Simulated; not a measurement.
# SnClF: properties of a relaxed candidate, part 2 of 3

This session takes a relaxed cell of SnClF and sets out to compute bands, density of states and charges, tighten the relaxation and test it by its phonons.

DFT PBE, scalar-relativistic, plane waves, PAW. The steps go on from the part before.

### Step 5. Relaxing to 0.001 eV/Å, on the response runs' mesh and smearing

The input, input.yaml:

```yaml
crystal:
  lattice:
    - [6.3323844148, 0.0, 0.0]
    - [0.0, 4.4195549788, 0.0]
    - [0.0, 0.0, 10.8333886861]
  atoms:
    - { symbol: Sn, position: [0.216927533, 0.25, 0.5752927808] }
    - { symbol: Sn, position: [0.283072467, 0.75, 0.0752927808] }
    - { symbol: Sn, position: [0.716927533, 0.25, 0.9247072192] }
    - { symbol: Sn, position: [0.783072467, 0.75, 0.4247072192] }
    - { symbol: Cl, position: [0.4021909157, 0.25, 0.3667377632] }
    - { symbol: Cl, position: [0.0978090843, 0.75, 0.8667377632] }
    - { symbol: Cl, position: [0.9021909157, 0.25, 0.1332622368] }
    - { symbol: Cl, position: [0.5978090843, 0.75, 0.6332622368] }
    - { symbol: F, position: [0.3989676189, 0.25, 0.0223448325] }
    - { symbol: F, position: [0.1010323811, 0.75, 0.5223448325] }
    - { symbol: F, position: [0.8989676189, 0.25, 0.4776551675] }
    - { symbol: F, position: [0.6010323811, 0.75, 0.9776551675] }
basis:
  ecutwfc: 420
kpoints:
  mp_grid: { grid: [4, 6, 2] }
hamiltonian:
  xc: pbe
scf:
  occupations: { method: fixed }
output:
  forces: true
  stress: true
  eigenvalues: true
relax:
  adjacent_minimum: "off"
  f_tol: 0.001
  max_steps: 60
  cell: { stress_tol: 0.01 }
```

Command:

```console
$ dft run input.yaml --threads 1 --pin off --max-ram 2560MiB --backend cpu --events-out ev --progress --plain --runs-dir out
```

Output:

```text
Warning: RAYON_NUM_THREADS=1 ignored (pool sized by the plan → 1); use --threads N
Engine: dft, aarch64-unknown-linux-gnu
Pseudopotentials: kind: paw
Pseudopotential: Sn, paw, valence charge 14, recommended cutoff 420 eV (normal), Sn.paw
Pseudopotential: Cl, paw, valence charge 7, recommended cutoff 420 eV (normal), Cl.paw
Pseudopotential: F, paw, valence charge 7, recommended cutoff 420 eV (normal), F.paw
Functional definition: PBE
  parameter kappa = 0.804
  parameter beta = 0.06672455060314922
  exchange = pbe_x(kappa = kappa, mu = beta*pi^2/3)
  correlation = pbe_c(beta = beta)
Crystal: 12 atoms, lattice volume = 303.187 Å³
Basis set: ecut = 420 eV, 5963 PW (Γ), exchange–correlation on 90×60×150 points (8 copies of the dense FFT grid, shifted against one another)
Bands: 68, of which v1, the nominal top of the filled ones, is band 56 counted from 1 (55 counted from 0)
Symmetry: 8 space group operations
Space group: Pnma (ITA 62), of the structure as read, at distance tolerance 6.7e-5 Å
k-points: 24 of 48
Non-local potential: Sn, projectors of the file, l = 0: 2, l = 1: 2, l = 2: 2, l = 3: 2
Non-local potential: Cl, projectors of the file, l = 0: 2, l = 1: 2, l = 2: 2
Non-local potential: F, projectors of the file, l = 0: 2, l = 1: 2, l = 2: 1
PAW form: soft (Blöchl's): semilocal exchange-correlation on the pseudo side does not see the compensation charge
PAW one-centre angular grid: Sn, 590 points (default); XC on 64 Gauss nodes
PAW one-centre angular grid: Cl, 110 points (default); XC on 64 Gauss nodes
PAW one-centre angular grid: F, 110 points (default); XC on 64 Gauss nodes
Initial density: superposition of atomic densities (neutral atoms: chi_scale 0, normalization atom), corrected by the library's trained network
Initial wavefunctions: pseudopotential atomic-orbital guess
Functional: x = pbe(κ = 0.804, μ = 0.2195149727645171), c = pbe(β = 0.06672455060314922)
SCF iter   1: F=—  HF=-31657.080326 eV  |F-HF|=—  |Δ(HF+E_count)|=         —  Δρ=1.21e-3  dr2=2.89e-3  ethr=1.77e-3  ⟨swp⟩=5.0  Hψ=5303  notcnv=0  defer=207
preconditioner: auto → Resta (q_TF=auto, 2.311 Å⁻¹)  ε∞=2.9  [insulator: Δε(μ)=3.543 eV  Ē_g=16.295 eV  n_scr=64 (ndim 8)  ℏωp=22.6 eV  f_vac=0.132  ε∞_Penn≈2.9]
SCF iter   2: F=—  HF=-31657.082571 eV  |F-HF|=—  |Δ(HF+E_count)|=   2.25e-3  Δρ=5.98e-4  dr2=5.64e-4  ethr=2.58e-6  ⟨swp⟩=3.1  Hψ=3499  notcnv=0  defer=239
SCF iter   3: F=—  HF=-31657.083069 eV  |F-HF|=—  |Δ(HF+E_count)|=   4.98e-4  Δρ=3.02e-4  dr2=1.40e-4  ethr=5.04e-7  ⟨swp⟩=2.0  Hψ=2878  notcnv=0  defer=236
SCF iter   4: F=—  HF=-31657.083329 eV  |F-HF|=—  |Δ(HF+E_count)|=   2.59e-4  Δρ=5.91e-5  dr2=7.94e-6  ethr=1.25e-7  ⟨swp⟩=2.0  Hψ=2185  notcnv=0  defer=234
SCF iter   5: F=—  HF=-31657.082928 eV  |F-HF|=—  |Δ(HF+E_count)|=   4.01e-4  Δρ=1.48e-5  dr2=6.89e-7  ethr=7.09e-9  ⟨swp⟩=2.0  Hψ=2233  notcnv=0  defer=148
SCF iter   6: F=-31657.082930 eV  HF=-31657.082929 eV  |F-HF|=6.29e-8  |Δ(HF+E_count)|=   1.41e-6  Δρ=3.34e-6  dr2=3.23e-8  ethr=8.93e-11  ⟨swp⟩=11.9  Hψ=9051  notcnv=0
SCF 1 converged in 6 iterations: F = -31657.082930 eV  dr2 = 3.23e-8
relax step   1: F+E_penalty+E_count = -31657.08292950 eV  Δ(F+E_penalty+E_count) = +0.000e0 eV  max|allowed force component| = 4.294e-4 eV/Å  Δτ_max = 0.0000 Å  P = +0.011 GPa  Ω = 303.187 Å³  (6 SCF iters, dr2 threshold 1.00e-7 eV, accepted)
Crystal: 12 atoms, lattice volume = 303.636 Å³
Initial density: handed on by an earlier stage of this run
Initial wavefunctions: those handed on with the density
iter 1 solved again at ethr=8.55e-8 eV; its pass at ethr=3.10e-3 eV (dr2=9.58e-5 eV) is discarded
SCF iter   1: F=—  HF=-31657.082908 eV  |F-HF|=—  |Δ(HF+E_count)|=         —  Δρ=1.50e-4  dr2=9.29e-5  ethr=8.55e-8  ⟨swp⟩=3.3  Hψ=6654  notcnv=0  defer=226
preconditioner: auto → Resta (q_TF=auto, 2.310 Å⁻¹)  ε∞=2.9  [insulator: Δε(μ)=3.541 eV  Ē_g=16.296 eV  n_scr=64 (ndim 8)  ℏωp=22.6 eV  f_vac=0.131  ε∞_Penn≈2.9]
SCF iter   2: F=—  HF=-31657.082637 eV  |F-HF|=—  |Δ(HF+E_count)|=   2.71e-4  Δρ=7.23e-5  dr2=9.43e-6  ethr=8.30e-8  ⟨swp⟩=3.0  Hψ=2925  notcnv=0  defer=147
SCF iter   3: F=—  HF=-31657.082465 eV  |F-HF|=—  |Δ(HF+E_count)|=   1.72e-4  Δρ=2.57e-5  dr2=2.22e-6  ethr=8.42e-9  ⟨swp⟩=2.0  Hψ=2794  notcnv=0  defer=147
SCF iter   4: F=—  HF=-31657.082465 eV  |F-HF|=—  |Δ(HF+E_count)|=   5.80e-8  Δρ=8.53e-6  dr2=2.13e-7  ethr=1.99e-9  ⟨swp⟩=2.0  Hψ=2080  notcnv=0  defer=147
SCF iter   5: F=—  HF=-31657.082465 eV  |F-HF|=—  |Δ(HF+E_count)|=   1.08e-7  Δρ=1.88e-6  dr2=1.36e-8  ethr=1.90e-10  ⟨swp⟩=2.0  Hψ=2157  notcnv=0  defer=147
SCF iter   6: F=-31657.082465 eV  HF=-31657.082465 eV  |F-HF|=1.21e-9  |Δ(HF+E_count)|=   1.62e-8  Δρ=5.31e-7  dr2=8.98e-10  ethr=2.66e-12  ⟨swp⟩=9.8  Hψ=8533  notcnv=0
SCF 2 converged in 6 iterations: F = -31657.082465 eV  dr2 = 8.98e-10
relax step   2: F+E_penalty+E_count = -31657.08246501 eV  Δ(F+E_penalty+E_count) = +4.645e-4 eV  max|allowed force component| = 1.943e-3 eV/Å  Δτ_max = 0.0018 Å  P = -0.002 GPa  Ω = 303.636 Å³  energy of the carried Pulay correction = -5.379e-4 eV  (6 SCF iters, dr2 threshold 2.97e-9 eV, accepted)
Crystal: 12 atoms, lattice volume = 304.052 Å³
Basis set: ecut = 420 eV, 5987 PW (Γ), exchange–correlation on 90×60×150 points (8 copies of the dense FFT grid, shifted against one another)
iter 1 solved again at ethr=2.71e-7 eV; its pass at ethr=3.10e-3 eV (dr2=3.03e-4 eV) is discarded
SCF iter   1: F=—  HF=-31657.082466 eV  |F-HF|=—  |Δ(HF+E_count)|=         —  Δρ=2.73e-4  dr2=2.86e-4  ethr=2.71e-7  ⟨swp⟩=3.0  Hψ=6592  notcnv=0  defer=236
preconditioner: auto → Resta (q_TF=auto, 2.310 Å⁻¹)  ε∞=2.9  [insulator: Δε(μ)=3.547 eV  Ē_g=16.298 eV  n_scr=64 (ndim 8)  ℏωp=22.5 eV  f_vac=0.133  ε∞_Penn≈2.9]
SCF iter   2: F=—  HF=-31657.082391 eV  |F-HF|=—  |Δ(HF+E_count)|=   7.49e-5  Δρ=1.15e-4  dr2=2.81e-5  ethr=2.55e-7  ⟨swp⟩=2.1  Hψ=2601  notcnv=0  defer=194
SCF iter   3: F=—  HF=-31657.082137 eV  |F-HF|=—  |Δ(HF+E_count)|=   2.53e-4  Δρ=4.97e-5  dr2=6.74e-6  ethr=2.50e-8  ⟨swp⟩=2.5  Hψ=2390  notcnv=0  defer=147
SCF iter   4: F=—  HF=-31657.081966 eV  |F-HF|=—  |Δ(HF+E_count)|=   1.72e-4  Δρ=1.94e-5  dr2=9.77e-7  ethr=6.02e-9  ⟨swp⟩=2.0  Hψ=2152  notcnv=0  defer=147
SCF iter   5: F=—  HF=-31657.081966 eV  |F-HF|=—  |Δ(HF+E_count)|=   2.05e-7  Δρ=3.70e-6  dr2=6.44e-8  ethr=8.73e-10  ⟨swp⟩=2.0  Hψ=2157  notcnv=0  defer=147
SCF iter   6: F=—  HF=-31657.081966 eV  |F-HF|=—  |Δ(HF+E_count)|=   4.62e-8  Δρ=1.07e-6  dr2=3.76e-9  ethr=5.75e-11  ⟨swp⟩=2.8  Hψ=2779  notcnv=0  defer=147
SCF iter   7: F=—  HF=-31657.081966 eV  |F-HF|=—  |Δ(HF+E_count)|=   5.00e-9  Δρ=3.60e-7  dr2=4.99e-10  ethr=3.35e-12  ⟨swp⟩=2.0  Hψ=2733  notcnv=0  defer=147
SCF iter   8: F=-31657.081966 eV  HF=-31657.081966 eV  |F-HF|=2.55e-11  |Δ(HF+E_count)|=  5.53e-10  Δρ=7.59e-8  dr2=1.77e-11  ethr=1.00e-12  ⟨swp⟩=9.3  Hψ=7595  notcnv=0
SCF 3 converged in 8 iterations: F = -31657.081966 eV  dr2 = 1.77e-11
relax step   3: F+E_penalty+E_count = -31657.08196588 eV  Δ(F+E_penalty+E_count) = +4.991e-4 eV  max|allowed force component| = 3.904e-3 eV/Å  Δτ_max = 0.0034 Å  P = +0.012 GPa  Ω = 304.052 Å³  energy of the carried Pulay correction = -1.049e-3 eV  (8 SCF iters, dr2 threshold 3.78e-10 eV, accepted)
[... 11 lines left out ...]
relax step   4: F+E_penalty+E_count = -31657.08184728 eV  Δ(F+E_penalty+E_count) = +1.186e-4 eV  max|allowed force component| = 1.522e-3 eV/Å  Δτ_max = 0.0034 Å  P = -0.007 GPa  Ω = 304.180 Å³  energy of the carried Pulay correction = -1.195e-3 eV  (7 SCF iters, dr2 threshold 9.52e-10 eV, accepted)
[... 11 lines left out ...]
relax step   5: F+E_penalty+E_count = -31657.08198802 eV  Δ(F+E_penalty+E_count) = -1.407e-4 eV  max|allowed force component| = 2.459e-3 eV/Å  Δτ_max = 0.0007 Å  P = +0.005 GPa  Ω = 304.062 Å³  energy of the carried Pulay correction = -1.056e-3 eV  (6 SCF iters, dr2 threshold 3.26e-10 eV, accepted)
[... 10 lines left out ...]
relax step   6: F+E_penalty+E_count = -31657.08200698 eV  Δ(F+E_penalty+E_count) = -1.896e-5 eV  max|allowed force component| = 3.028e-4 eV/Å  Δτ_max = 0.0005 Å  P = +0.000 GPa  Ω = 304.050 Å³  energy of the carried Pulay correction = -1.040e-3 eV  (6 SCF iters, dr2 threshold 3.78e-10 eV, accepted)
[... 10 lines left out ...]
relax step   7: F+E_penalty+E_count = -31657.08309285 eV  Δ(F+E_penalty+E_count) = -1.086e-3 eV  max|allowed force component| = 4.321e-4 eV/Å  Δτ_max = 0.0000 Å  P = +0.007 GPa  Ω = 304.050 Å³  stress off target by 1.36e-2 GPa  SCF on the basis re-selected at this cell (its energy is not comparable with the rows above)  (6 SCF iters)
[... 11 lines left out ...]
relax step   8: F+E_penalty+E_count = -31657.08275114 eV  Δ(F+E_penalty+E_count) = +3.417e-4 eV  max|allowed force component| = 2.959e-4 eV/Å  Δτ_max = 0.0013 Å  P = +0.002 GPa  Ω = 304.352 Å³  energy of the carried Pulay correction = -3.605e-4 eV  (6 SCF iters, dr2 threshold 4.63e-10 eV, accepted)
[... 12 lines left out ...]
relax step   9: F+E_penalty+E_count = -31657.08256762 eV  Δ(F+E_penalty+E_count) = +1.835e-4 eV  max|allowed force component| = 2.562e-4 eV/Å  Δτ_max = 0.0007 Å  P = -0.000 GPa  Ω = 304.507 Å³  energy of the carried Pulay correction = -5.464e-4 eV  (8 SCF iters, accepted)
iter 1 solved again at ethr=6.42e-8 eV; its pass at ethr=3.10e-3 eV (dr2=7.19e-5 eV) is discarded
SCF iter   1: F=—  HF=-31657.083632 eV  |F-HF|=—  |Δ(HF+E_count)|=         —  Δρ=1.30e-5  dr2=5.48e-8  ethr=6.42e-8  ⟨swp⟩=3.9  Hψ=10036  notcnv=0  defer=237
preconditioner: auto → Resta (q_TF=auto, 2.309 Å⁻¹)  ε∞=2.9  [insulator: Δε(μ)=3.550 eV  Ē_g=16.297 eV  n_scr=66 (ndim 8)  ℏωp=22.5 eV  f_vac=0.134  ε∞_Penn≈2.9]
SCF iter   2: F=—  HF=-31657.083210 eV  |F-HF|=—  |Δ(HF+E_count)|=   4.23e-4  Δρ=6.27e-6  dr2=1.11e-8  ethr=4.90e-11  ⟨swp⟩=3.5  Hψ=3343  notcnv=0  defer=220
SCF iter   3: F=—  HF=-31657.083212 eV  |F-HF|=—  |Δ(HF+E_count)|=   1.83e-6  Δρ=1.71e-6  dr2=5.72e-9  ethr=9.93e-12  ⟨swp⟩=2.0  Hψ=2829  notcnv=0  defer=220
SCF iter   4: F=—  HF=-31657.083212 eV  |F-HF|=—  |Δ(HF+E_count)|=   1.88e-8  Δρ=6.02e-7  dr2=1.65e-10  ethr=5.11e-12  ⟨swp⟩=2.0  Hψ=2829  notcnv=0  defer=220
SCF iter   5: F=—  HF=-31657.083212 eV  |F-HF|=—  |Δ(HF+E_count)|=   1.10e-8  Δρ=1.20e-7  dr2=3.10e-11  ethr=1.00e-12  ⟨swp⟩=2.3  Hψ=2569  notcnv=0  defer=220
SCF iter   6: F=-31657.083212 eV  HF=-31657.083212 eV  |F-HF|=2.55e-11  |Δ(HF+E_count)|=  7.28e-12  Δρ=3.45e-8  dr2=2.38e-12  ethr=1.00e-12  ⟨swp⟩=12.3  Hψ=9964  notcnv=0
SCF 10 converged in 6 iterations: F = -31657.083212 eV  dr2 = 2.38e-12
relax step  10: F+E_penalty+E_count = -31657.08321157 eV  Δ(F+E_penalty+E_count) = -6.439e-4 eV  max|allowed force component| = 2.853e-4 eV/Å  Δτ_max = 0.0000 Å  P = +0.002 GPa  Ω = 304.507 Å³  stress off target by 3.46e-3 GPa  SCF on the basis re-selected at this cell (its energy is not comparable with the rows above)  (6 SCF iters)
basis re-selected at this cell: Δ(F+E_penalty+E_count) = -6.439e-4 eV, ΔP = +0.002 GPa vs the last step (what re-selecting the basis moved, of the pressure what is left beyond the Pulay correction that the steps carried, after the strain that the cell walked since its last selection, with what the two solves' SCF thresholds leave and, on support functions, any second-order correction that the steps lacked; it is no measure of the basis error at this ecutwfc). This SCF's stress stands 3.46e-3 GPa from its target on what of the cell is left free (relax.cell.stress_tol is 1.00e-2 GPa) and its largest allowed force component is 2.85e-4 eV/Å (relax.f_tol is 1.00e-3 eV/Å): within both
SCF converged after 6 iterations
Free energy (F): -31657.083212 eV
Harris-Foulkes:  -31657.083212 eV  (|F-HF|=2.55e-11)
Internal energy: -31657.083212 eV  (E = F + TS)
E sigma→0 (E₀):  -31657.083212 eV
Fermi energy:    2.881874 eV
--- Per-component energies (eV) ---
  E_band       = -922.935630
  E_kinetic    = 2202.974248
  E_local      = -9682.337096  (includes V_loc(G=0)·N_el)
  E_nonlocal   = 275.293315
  E_hartree    = 4601.988427
  E_xc         = -2278.419094
  E_vxc        = -1279.180312  (∫ρ·V_xc dr)
  E_paw        = -19966.624886  (= ΣΔE_a)
  E_vpaw       = -1643.671285  (= ΣTr[D̂ρ^β])
  E_aug_tail   = 0.008632  (compensation charges beyond the density's cutoff)
  E_ewald      = -6809.966757
  E_smearing   = -0.000000  (= −TS)
  E_closure    = 0.000000  (closes the sum)
  Σ components = -31657.083212   (vs F -31657.083212, Δ=0.00e0)
--- Forces (eV/Å), atoms counted from 1 ---
  atom   1  Sn     0.00000960     0.00000000    -0.00028525
  atom   2  Sn    -0.00000960     0.00000000    -0.00028525
  atom   3  Sn     0.00000960     0.00000000     0.00028525
  atom   4  Sn    -0.00000960     0.00000000     0.00028525
  atom   5  Cl    -0.00009852     0.00000000     0.00024447
  atom   6  Cl     0.00009852    -0.00000000     0.00024447
  atom   7  Cl    -0.00009852     0.00000000    -0.00024447
  atom   8  Cl     0.00009852    -0.00000000    -0.00024447
  atom   9  F      0.00007613     0.00000000     0.00001651
  atom  10  F     -0.00007613    -0.00000000     0.00001651
  atom  11  F      0.00007613     0.00000000    -0.00001651
  atom  12  F     -0.00007613    -0.00000000    -0.00001651
  max |Σ_I F_I| component: 8.67e-19 eV/Å
--- Stress (GPa, compression-positive) ---
       -0.000144      -0.000000       0.000000
       -0.000000       0.001453       0.000000
        0.000000       0.000000       0.003455
  P = ⅓ Tr σ = 0.0016 GPa (0.016 kbar)
--- Band table (eV; the first three rows and the last of 24) ---
  k-point 0: bands = ["-19.6563", "-19.6560", "-19.2465", "-19.2465", "-17.1946", "-17.1945", "-17.1909", "-17.1909", "-17.1652", "-17.1650", "-17.1570", "-17.1555", "-17.1272", "-17.1272", "-17.1217", "-17.1214", "-17.1195", "-17.1187", "-17.1110", "-17.1104", "-17.0485", "-17.0475", "-16.8855", "-16.8854", "-10.6673", "-10.5995", "-10.4369", "-10.3676", "-3.4953", "-3.3439", "-2.3631", "-2.3496", "-1.7670", "-1.6542", "-1.4865", "-1.2403", "-1.0339", "-0.9091", "-0.5982", "-0.5942", "-0.2050", "-0.1017", "0.1935", "0.3866", "0.8038", "0.9208", "1.4269", "1.4958", "1.5395", "1.5636", "1.7977", "1.8809", "1.9164", "2.2354", "2.7006", "2.8819", "7.0257", "7.1409", "7.6899", "7.8280", "8.1850", "8.4255", "8.4425", "8.4879", "8.5470", "8.5613", "8.9184", "9.4201"]
  k-point 1: bands = ["-19.6561", "-19.6561", "-19.2465", "-19.2465", "-17.1945", "-17.1945", "-17.1909", "-17.1909", "-17.1651", "-17.1651", "-17.1563", "-17.1563", "-17.1272", "-17.1272", "-17.1216", "-17.1216", "-17.1191", "-17.1191", "-17.1107", "-17.1107", "-17.0480", "-17.0480", "-16.8854", "-16.8854", "-10.6386", "-10.6386", "-10.3970", "-10.3970", "-3.4229", "-3.4229", "-2.3563", "-2.3563", "-1.7017", "-1.7017", "-1.3918", "-1.3918", "-0.9512", "-0.9512", "-0.5961", "-0.5961", "-0.1716", "-0.1716", "0.2623", "0.2623", "0.9380", "0.9380", "1.4740", "1.4740", "1.6117", "1.6117", "1.8665", "1.8665", "1.9327", "1.9327", "2.7824", "2.7824", "7.4217", "7.4217", "7.6059", "7.6059", "8.1303", "8.1303", "8.3928", "8.3928", "8.4787", "8.4787", "9.1751", "9.1751"]
  k-point 2: bands = ["-19.6202", "-19.6200", "-19.2635", "-19.2634", "-17.1946", "-17.1944", "-17.1902", "-17.1901", "-17.1636", "-17.1635", "-17.1557", "-17.1545", "-17.1278", "-17.1277", "-17.1248", "-17.1248", "-17.1184", "-17.1176", "-17.1088", "-17.1085", "-17.0466", "-17.0457", "-16.9067", "-16.9067", "-10.6430", "-10.5767", "-10.4432", "-10.3762", "-3.7417", "-3.6167", "-2.3669", "-2.3188", "-1.8790", "-1.8534", "-1.4150", "-1.2324", "-0.9574", "-0.8503", "-0.2767", "-0.1481", "-0.1188", "-0.0088", "0.0277", "0.2428", "0.7777", "0.9463", "1.3459", "1.3887", "1.5623", "1.6737", "1.8198", "1.8776", "1.9418", "2.3495", "2.6027", "2.8802", "6.8446", "7.0799", "7.3582", "7.7394", "7.8682", "8.2470", "8.2595", "8.4827", "8.6755", "8.7275", "9.0958", "9.1364"]
  k-point 23: bands = ["-19.4128", "-19.4128", "-19.4128", "-19.4128", "-17.1812", "-17.1812", "-17.1812", "-17.1812", "-17.1639", "-17.1639", "-17.1639", "-17.1639", "-17.1306", "-17.1306", "-17.1306", "-17.1306", "-17.1095", "-17.1095", "-17.1095", "-17.1095", "-17.0070", "-17.0070", "-17.0070", "-17.0070", "-10.4930", "-10.4930", "-10.4930", "-10.4930", "-3.6810", "-3.6810", "-3.6810", "-3.6810", "-0.8980", "-0.8980", "-0.8980", "-0.8980", "-0.4432", "-0.4432", "-0.4432", "-0.4432", "-0.0095", "-0.0095", "-0.0095", "-0.0095", "0.9299", "0.9299", "0.9299", "0.9299", "1.6119", "1.6119", "1.6119", "1.6119", "2.5281", "2.5281", "2.5281", "2.5281", "7.3594", "7.3594", "7.3594", "7.3594", "8.0323", "8.0323", "8.0323", "8.0323", "8.7408", "8.7408", "8.7408", "8.7408"]
--- Relaxed structure (8 steps of the walk, 8 accepted, 2 SCFs on fresh bases) ---
  F+E_penalty+E_count = -31657.08321157 eV   max|allowed force component| = 2.853e-4 eV/Å   (the final SCF, on the basis selected at the relaxed cell)
  cell:  # Å, volume = 304.5069 Å³
    - [6.327225887995947, -5.219259537658573e-34, -1.951549218428858e-33]
    - [-3.642672801322165e-34, 4.420418007899429, 1.2689519349851105e-18]
    - [-3.338693584975957e-33, 3.1105053793006563e-18, 10.887307078364998]
  atoms:
    - { symbol: Sn, position: [0.217028495442053, 0.24999999999999997, 0.5749061726464084] }
    - { symbol: Sn, position: [0.28297150455794695, 0.7499999999999999, 0.07490617264640825] }
    - { symbol: Sn, position: [0.7170284954420528, 0.24999999999999997, 0.9250938273535918] }
    - { symbol: Sn, position: [0.7829715045579468, 0.7499999999999999, 0.42509382735359164] }
    - { symbol: Cl, position: [0.40201115157164724, 0.24999999999999997, 0.36734782097553076] }
    - { symbol: Cl, position: [0.0979888484283525, 0.7499999999999999, 0.8673478209755306] }
    - { symbol: Cl, position: [0.9020111515716476, 0.24999999999999997, 0.13265217902446924] }
    - { symbol: Cl, position: [0.5979888484283526, 0.7499999999999999, 0.6326521790244692] }
    - { symbol: F, position: [0.3990629528425872, 0.24999999999999997, 0.02249452269428435] }
    - { symbol: F, position: [0.10093704715741275, 0.7499999999999999, 0.5224945226942844] }
    - { symbol: F, position: [0.8990629528425871, 0.24999999999999997, 0.4775054773057156] }
    - { symbol: F, position: [0.6009370471574127, 0.7499999999999999, 0.9775054773057156] }
```

Wall time 5.6 min (1 thread of Arm Neoverse V1, shared host); peak memory 0.7 GiB.

The steps of the relaxation:

| step | E - E(step 1) (eV/cell) | largest force component (eV/Å) | pressure (GPa) | volume (Å³) |
| --- | --- | --- | --- | --- |
| 1 | 0.0000 | 0.0004 | 0.01 | 303.19 |
| 2 | 0.0005 | 0.0019 | 0.00 | 303.64 |
| 3 | 0.0010 | 0.0039 | 0.01 | 304.05 |
| 4 | 0.0011 | 0.0015 | -0.01 | 304.18 |
| 5 | 0.0009 | 0.0025 | 0.01 | 304.06 |
| 6 | 0.0009 | 0.0003 | 0.00 | 304.05 |
| 7 | -0.0002 | 0.0004 | 0.01 | 304.05 |
| 8 | 0.0002 | 0.0003 | 0.00 | 304.35 |
| 9 | 0.0004 | 0.0003 | 0.00 | 304.51 |
| 10 | -0.0003 | 0.0003 | 0.00 | 304.51 |

Step 1 is the start. Steps 7, 10 each repeat the geometry before them on a plane-wave basis chosen anew, so the energy can jump there without any move.

|  | before | after | change |
| --- | --- | --- | --- |
| a (Å) | 6.332 | 6.327 | -0.1 % |
| b (Å) | 4.420 | 4.420 | 0.0 % |
| c (Å) | 10.833 | 10.887 | +0.5 % |
| volume (Å³/atom) | 25.27 | 25.38 | +0.4 % |
| shortest distance (Å) | 2.274 | 2.274 | 0.0 % |
| space group (0.01 Å) | Pnma | Pnma | same |

The run keeps the 8 symmetry operations of the start, so it could not have lowered the symmetry.

(Part 2 of 3 ends here.)
